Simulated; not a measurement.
# TiAu (Pmma): from the listed cell to zero pressure

Where does the pressure of TiAu (Pmma) vanish?

Computed with an electronic-structure code (DFT r²SCAN, scalar-relativistic, plane waves, PAW, unless a step's input says otherwise).

## Step 1: The starting structure

The structure is orthorhombic, space group Pmma (No. 51). The conventional cell has a = 4.615 Å, b = 2.955 Å, c = 4.948 Å, α = 90.00°, β = 90.00°, γ = 90.00°. Around Ti (site symmetry mm2) lie 8 Au at 2.83 to 2.90 Å and 4 Ti at 2.91 to 2.96 Å. Around Au (site symmetry mm2) lie 8 Ti at 2.83 to 2.90 Å and 4 Au at 2.89 to 2.96 Å.

Structure file:

```cif
data_structure
_symmetry_space_group_name_H-M 'Pmma'
_symmetry_Int_Tables_number 51
_cell_length_a 4.6151
_cell_length_b 2.9552
_cell_length_c 4.9475
_cell_angle_alpha 90.000
_cell_angle_beta 90.000
_cell_angle_gamma 90.000
_cell_volume 67.48
loop_
_atom_site_label
_atom_site_type_symbol
_atom_site_symmetry_multiplicity
_atom_site_Wyckoff_symbol
_atom_site_fract_x
_atom_site_fract_y
_atom_site_fract_z
_atom_site_occupancy
Ti1 Ti 2 e 0.25000 0.00000 0.82019 1
Au1 Au 2 f 0.25000 0.50000 0.32411 1
```

Starting moments: Ti 1.00 μB.

## Step 2: First run, at the start cell

The input, input.yaml:

```yaml
crystal:
  lattice:
    - [4.61507137, 0.0, 0.0]
    - [0.0, 2.9551944, 0.0]
    - [0.0, 0.0, 4.947513]
  atoms:
    - { symbol: Ti, position: [0.25, 0.0, 0.82019051], spin: 1.0 }
    - { symbol: Ti, position: [0.75, 0.0, 0.17980949], spin: 1.0 }
    - { symbol: Au, position: [0.25, 0.5, 0.32411048] }
    - { symbol: Au, position: [0.75, 0.5, 0.67588952] }
basis:
  ecutwfc: 420
  ecutrho_ratio: 4
kpoints:
  mp_grid: { grid: [4, 6, 4] }
hamiltonian:
  xc: pbe
scf:
  occupations: { method: gaussian, width: 0.05 }
output:
  forces: true
  stress: true
  eigenvalues: true
  populations: true
magnetization:
  spin_polarized: true
relax:
  f_tol: 0.03
  max_steps: 60
  cell: { stress_tol: 0.3 }
```

Command:

```
$ dft run input.yaml --threads 4 --pin off --max-ram 10240MiB --backend cpu --events-out ev --progress --plain --runs-dir out
```

What it wrote:

```text
Warning: RAYON_NUM_THREADS=4 ignored (pool sized by the plan → 4); use --threads N
Engine: dft, x86_64-unknown-linux-gnu
Pseudopotentials: kind: paw
Pseudopotential: Ti, paw, valence charge 12, recommended cutoff 420 eV (normal), Ti.paw
Pseudopotential: Au, paw, valence charge 19, recommended cutoff 420 eV (normal), Au.paw
Functional definition: PBE
  parameter kappa = 0.804
  parameter beta = 0.06672455060314922
  exchange = pbe_x(kappa = kappa, mu = beta*pi^2/3)
  correlation = pbe_c(beta = beta)
Crystal: 4 atoms, lattice volume = 67.476 Å³
Basis set: ecut = 420 eV, 1311 PW (Γ), exchange–correlation on 64×40×72 points (8 copies of the dense FFT grid, shifted against one another)
Bands: 39, of which v1, the nominal top of the filled ones, is band 31 counted from 1 (30 counted from 0)
Symmetry: 8 space group operations
Space group: Pmma (ITA 51), of the structure as read, at distance tolerance 4.1e-5 Å
Magnetic group: BNS 51.289 (UNI 387), of the structure as read, at distance tolerance 4.1e-5 Å
k-points: 36 of 96
Non-local potential: Ti, projectors of the file, l = 0: 3, l = 1: 2, l = 2: 3, l = 3: 1
Non-local potential: Au, projectors of the file, l = 0: 3, l = 1: 2, l = 2: 2, l = 3: 1
PAW form: soft (Blöchl's): semilocal exchange-correlation on the pseudo side does not see the compensation charge
PAW one-centre angular grid: Ti, 590 points (default); XC on 64 Gauss nodes
PAW one-centre angular grid: Au, 590 points (default); XC on 64 Gauss nodes
Initial density: superposition of atomic densities (chi_scale 0.1, normalization cell, long waves kept (reshape's long-wave potential 0.01 eV rms))
Starting moments: Σ|m| = 2 μB on 2 of 4 sites
Initial wavefunctions: pseudopotential atomic-orbital guess
Functional: x = pbe(κ = 0.804, μ = 0.2195149727645171), c = pbe(β = 0.06672455060314922)
SCF iter   1: F=—  HF=-31309.219466 eV  |F-HF|=—  |Δ(HF+E_count)|=         —  Δρ=1.46e-1 (↑1.43e-1 ↓1.46e-1)  dr2=1.11e2  dr2_m=7.44e-2  M=1.221 μB ∫|m|=1.614 μB  β_m=0.30  ethr=3.10e-3  ⟨swp⟩=4.2  Hψ=8564  notcnv=0
Mixer restart at iter 1: flushing history
preconditioner: auto → Kerker (q_TF=auto, 2.690 Å⁻¹)  [metal: Δε(μ)=0.009 eV  Ē_g=4.899 eV  σ=0.050 eV  W_gap=0.10  n_scr=20 (ndim 8)  ℏωp=24.8 eV  f_vac=0.000  D(μ)=3.79/eV (n_scr^D=38)]
spin=Collinear: Kerker preconditioning applied to the charge; magnetization (m = ρ↑ − ρ↓) channel mixes plain (no charge-response kernel on spin).
SCF iter   2: F=—  HF=-31302.587435 eV  |F-HF|=—  |Δ(HF+E_count)|=    6.63e0  Δρ=5.96e-2 (↑5.43e-2 ↓5.96e-2)  dr2=2.07e1  dr2_m=5.12e-2  M=1.640 μB ∫|m|=1.690 μB  β_m=0.39  ethr=3.10e-3  ⟨swp⟩=3.1  Hψ=6523  notcnv=0  defer=122
SCF iter   3: F=—  HF=-31299.652798 eV  |F-HF|=—  |Δ(HF+E_count)|=    2.93e0  Δρ=2.02e-2 (↑2.02e-2 ↓1.70e-2)  dr2=1.66e0  dr2_m=2.78e-2  M=1.593 μB ∫|m|=1.642 μB  β_m=0.64  ethr=3.10e-3  ⟨swp⟩=2.9  Hψ=5079  notcnv=0  defer=121
SCF iter   4: F=—  HF=-31299.565990 eV  |F-HF|=—  |Δ(HF+E_count)|=   8.68e-2  Δρ=1.12e-2 (↑1.12e-2 ↓7.71e-3)  dr2=2.94e-1  dr2_m=4.83e-3  M=1.481 μB ∫|m|=1.531 μB  β_m=0.65  ethr=2.68e-3  ⟨swp⟩=2.1  Hψ=6055  notcnv=0  defer=127
SCF iter   5: F=—  HF=-31299.624916 eV  |F-HF|=—  |Δ(HF+E_count)|=         —  Δρ=5.06e-3 (↑5.06e-3 ↓3.50e-3)  dr2=7.27e-2  dr2_m=1.47e-3  M=1.438 μB ∫|m|=1.489 μB  β_m=0.65  ethr=4.74e-4  ⟨swp⟩=2.4  Hψ=3944  notcnv=0  defer=123
Mixer restart at iter 5: flushing history
SCF iter   6: F=—  HF=-31299.620870 eV  |F-HF|=—  |Δ(HF+E_count)|=   4.05e-3  Δρ=1.95e-3 (↑1.71e-3 ↓1.95e-3)  dr2=7.51e-3  dr2_m=6.30e-4  M=1.471 μB ∫|m|=1.520 μB  β_m=0.73  ethr=1.17e-4  ⟨swp⟩=2.1  Hψ=4227  notcnv=0  defer=122
SCF iter   7: F=—  HF=-31299.620214 eV  |F-HF|=—  |Δ(HF+E_count)|=   6.56e-4  Δρ=1.27e-3 (↑1.15e-3 ↓1.27e-3)  dr2=1.82e-3  dr2_m=6.94e-4  M=1.520 μB ∫|m|=1.567 μB  β_m=0.86  ethr=1.21e-5  ⟨swp⟩=2.9  Hψ=5483  notcnv=0  defer=122
SCF iter   8: F=—  HF=-31299.620930 eV  |F-HF|=—  |Δ(HF+E_count)|=   7.16e-4  Δρ=1.15e-3 (↑1.15e-3 ↓8.51e-4)  dr2=4.39e-4  dr2_m=5.88e-4  M=1.589 μB ∫|m|=1.634 μB  β_m=0.78  ethr=2.94e-6  ⟨swp⟩=2.0  Hψ=4187  notcnv=0  defer=122
SCF iter   9: F=—  HF=-31299.621430 eV  |F-HF|=—  |Δ(HF+E_count)|=   5.00e-4  Δρ=4.83e-4 (↑2.98e-4 ↓4.83e-4)  dr2=3.78e-4  dr2_m=3.88e-5  M=1.657 μB ∫|m|=1.702 μB  β_m=0.94  ethr=7.09e-7  ⟨swp⟩=2.3  Hψ=4639  notcnv=0  defer=122
SCF iter  10: F=—  HF=-31299.621574 eV  |F-HF|=—  |Δ(HF+E_count)|=   1.44e-4  Δρ=1.89e-4 (↑1.86e-4 ↓1.89e-4)  dr2=3.58e-5  dr2_m=1.81e-5  M=1.673 μB ∫|m|=1.718 μB  β_m=0.97  ethr=6.09e-7  ⟨swp⟩=2.0  Hψ=4361  notcnv=0  defer=122
SCF iter  11: F=—  HF=-31299.621577 eV  |F-HF|=—  |Δ(HF+E_count)|=   3.81e-6  Δρ=8.96e-5 (↑8.96e-5 ↓5.84e-5)  dr2=1.65e-5  dr2_m=7.84e-7  M=1.681 μB ∫|m|=1.727 μB  β_m=0.98  ethr=5.78e-8  ⟨swp⟩=2.0  Hψ=4349  notcnv=0  defer=122
SCF iter  12: F=—  HF=-31299.621579 eV  |F-HF|=—  |Δ(HF+E_count)|=   1.20e-6  Δρ=2.28e-5 (↑2.28e-5 ↓1.05e-5)  dr2=6.34e-7  dr2_m=8.14e-8  M=1.683 μB ∫|m|=1.729 μB  β_m=0.99  ethr=2.66e-8  ⟨swp⟩=2.0  Hψ=3862  notcnv=0  defer=122
SCF iter  13: F=—  HF=-31299.621579 eV  |F-HF|=—  |Δ(HF+E_count)|=   3.56e-8  Δρ=3.54e-6 (↑2.81e-6 ↓3.54e-6)  dr2=1.04e-8  dr2_m=4.09e-9  M=1.683 μB ∫|m|=1.729 μB  β_m=1.00  ethr=1.02e-9  ⟨swp⟩=2.0  Hψ=4342  notcnv=0  defer=122
SCF iter  14: F=-31299.621579 eV  HF=-31299.621579 eV  |F-HF|=9.24e-10  |Δ(HF+E_count)|=   3.13e-9  Δρ=1.25e-6 (↑1.25e-6 ↓6.28e-7)  dr2=1.61e-9  dr2_m=3.33e-10  M=1.683 μB ∫|m|=1.729 μB  ethr=1.67e-11  ⟨swp⟩=8.0  Hψ=10681  notcnv=0
SCF 1 converged in 14 iterations: F = -31299.621579 eV  dr2 = 1.61e-9
relax step   1: F+E_penalty+E_count = -31299.62157862 eV  Δ(F+E_penalty+E_count) = +0.000e0 eV  max|allowed force component| = 1.743e-1 eV/Å  Δτ_max = 0.0000 Å  P = +1.635 GPa  Ω = 67.476 Å³  (14 SCF iters, dr2 threshold 1.00e-7 eV, accepted)
[... 17 lines left out ...]
relax step   2: F+E_penalty+E_count = -31299.61757601 eV  Δ(F+E_penalty+E_count) = +4.003e-3 eV  max|allowed force component| = 1.927e-1 eV/Å  Δτ_max = 0.0679 Å  P = -2.323 GPa  Ω = 69.625 Å³  energy of the carried Pulay correction = -5.824e-4 eV  (8 SCF iters, dr2 threshold 4.00e-7 eV, rejected (line search))
[... 16 lines left out ...]
relax step   3: F+E_penalty+E_count = -31299.63681225 eV  Δ(F+E_penalty+E_count) = -1.523e-2 eV  max|allowed force component| = 4.131e-2 eV/Å  Δτ_max = 0.0339 Å  P = -0.084 GPa  Ω = 68.324 Å³  energy of the carried Pulay correction = -2.321e-4 eV  (10 SCF iters, accepted)
[... 13 lines left out ...]
relax step   4: F+E_penalty+E_count = -31299.63709359 eV  Δ(F+E_penalty+E_count) = -2.813e-4 eV  max|allowed force component| = 9.265e-3 eV/Å  Δτ_max = 0.0064 Å  P = -0.021 GPa  Ω = 68.310 Å³  energy of the carried Pulay correction = -2.282e-4 eV  (7 SCF iters, dr2 threshold 1.07e-7 eV, accepted)
[... 9 lines left out ...]
relax step   5: F+E_penalty+E_count = -31299.63732539 eV  Δ(F+E_penalty+E_count) = -2.318e-4 eV  max|allowed force component| = 9.300e-3 eV/Å  Δτ_max = 0.0000 Å  P = -0.024 GPa  Ω = 68.310 Å³  stress off target by 7.07e-2 GPa  SCF on the basis re-selected at this cell (its energy is not comparable with the rows above)  (4 SCF iters)
basis re-selected at this cell: Δ(F+E_penalty+E_count) = -2.318e-4 eV, ΔP = -0.003 GPa vs the last step (what re-selecting the basis moved, of the pressure what is left beyond the Pulay correction that the steps carried, after the strain that the cell walked since its last selection, with what the two solves' SCF thresholds leave and, on support functions, any second-order correction that the steps lacked; it is no measure of the basis error at this ecutwfc). This SCF's stress stands 7.07e-2 GPa from its target on what of the cell is left free (relax.cell.stress_tol is 3.00e-1 GPa) and its largest allowed force component is 9.30e-3 eV/Å (relax.f_tol is 3.00e-2 eV/Å): within both
SCF converged after 4 iterations
Magnetization: 1.5956 μB (31.7978 up, 30.2022 down)
Absolute magnetization: 1.6413 μB (∫|ρ↑−ρ↓|, with the PAW one-centre terms)
Spin contamination: 0.0253 ħ² per cell (⟨S²⟩ above its minimum at these occupations)
Per-site moments (μB) at R_I (Å): [(0.6388122512993185, 1.1668614221272318), (0.6388122512993184, 1.1668614221272318), (0.021070271799499014, 1.1668614221272318), (0.02107027179949902, 1.1668614221272318)]
Free energy (F): -31299.637325 eV
Harris-Foulkes:  -31299.637325 eV  (|F-HF|=1.35e-10)
Internal energy: -31299.633322 eV  (E = F + TS)
E sigma→0 (E₀):  -31299.635324 eV
Entropy (-TS):   -0.004003 eV (-1.001 meV/atom)
Fermi energy:    17.471326 eV
--- Per-component energies (eV) ---
  E_band       = -789.167043
  E_kinetic    = 1750.788001
  E_local      = -5350.885534  (includes V_loc(G=0)·N_el)
  E_nonlocal   = 157.874224
  E_hartree    = 2254.835244
  E_xc         = -653.355524
  E_vxc        = -797.610668  (∫ρ·V_xc dr)
  E_paw        = -21504.449787  (= ΣΔE_a)
  E_vpaw       = -1059.007016  (= ΣTr[D̂ρ^β])
  E_aug_tail   = 0.003099  (compensation charges beyond the density's cutoff)
  E_ewald      = -7954.443045
  E_smearing   = -0.004003  (= −TS)
  E_closure    = -0.000000  (closes the sum)
  Σ components = -31299.637325   (vs F -31299.637325, Δ=0.00e0)
--- Forces (eV/Å), atoms counted from 1 ---
  atom   1  Ti     0.00000000     0.00000000    -0.00306327
  atom   2  Ti    -0.00000000     0.00000000     0.00306327
  atom   3  Au    -0.00000000     0.00000000     0.00929971
  atom   4  Au     0.00000000     0.00000000    -0.00929971
  max |Σ_I F_I| component: 0.00e0 eV/Å
--- Stress (GPa, compression-positive) ---
        0.021583      -0.000000       0.000000
       -0.000000      -0.023375      -0.000000
        0.000000      -0.000000      -0.070746
  P = ⅓ Tr σ = -0.0242 GPa (-0.242 kbar)
--- Band table (eV; the first three rows and the last of 72) ---
  k-point 0 ↑: bands = ["-88.8158", "-88.8128", "-40.2661", "-40.2349", "-40.2110", "-40.2066", "-40.1507", "-40.1433", "-40.0548", "-40.0197", "-16.3940", "-16.3546", "-16.2483", "-16.2243", "-16.1447", "-16.1196", "8.6786", "10.9404", "11.0524", "11.1586", "11.2985", "12.8528", "12.9617", "13.0265", "13.4750", "13.5914", "13.6266", "14.5799", "16.0808", "16.7203", "16.9650", "16.9969", "17.1189", "18.7481", "19.2606", "19.2625", "19.5041", "19.6572", "19.9492"]
[... 3 lines left out ...]
--- Relaxed structure (4 steps of the walk, 3 accepted, 1 SCFs on fresh bases) ---
  F+E_penalty+E_count = -31299.63732539 eV   max|allowed force component| = 9.300e-3 eV/Å   (the final SCF, on the basis selected at the relaxed cell)
  cell:  # Å, volume = 68.3101 Å³
    - [4.639762432132071, 0.0, 0.0]
    - [0.0, 2.9692231185247406, 0.0]
    - [0.0, 0.0, 4.958453178109565]
  atoms:
    - { symbol: Ti, position: [0.25, 0.0, 0.8120510060717896] }
    - { symbol: Ti, position: [0.7500000000000001, 0.0, 0.18794899392821063] }
    - { symbol: Au, position: [0.25, 0.5, 0.31801570292288156] }
    - { symbol: Au, position: [0.7500000000000001, 0.5, 0.6819842970771186] }
--- Löwdin populations: 4 sites ---
  site symbol       q [e]    m [muB]
     0     Ti     11.8667     0.7772
     1     Ti     11.8667     0.7772
     2     Au     18.7137     0.0105
     3     Au     18.7137     0.0105
  spilling = 0.013536 (of n_electrons = 62.000000)
```

Run time: 21 s. Hardware: 4 threads of Intel Xeon at 2.70GHz, shared host; peak memory 0.55 GiB.

How the relaxation went:

```
step  energy from step 1 (meV/atom)  largest force component (eV/Å)  pressure (GPa)  volume (Å³/atom)
   1                            0.0                           0.174            1.63            16.869
   2                            1.0                           0.193           -2.32            17.406
   3                           -3.8                           0.041           -0.08            17.081
   4                           -3.9                           0.009           -0.02            17.078
   5                           -3.9                           0.009           -0.02            17.078
```

Step 1 is the start. Step 2 was tried and not accepted. Step 5 repeats the geometry before it on a plane-wave basis chosen anew for the final cell, which shifts the energy by -0.1 meV/atom.

In short: volume 17.078 Å³/atom, pressure -0.02 GPa, metallic, moments in the atoms' spheres Ti 0.64 μB.

(Continued in part 2 of 2.)
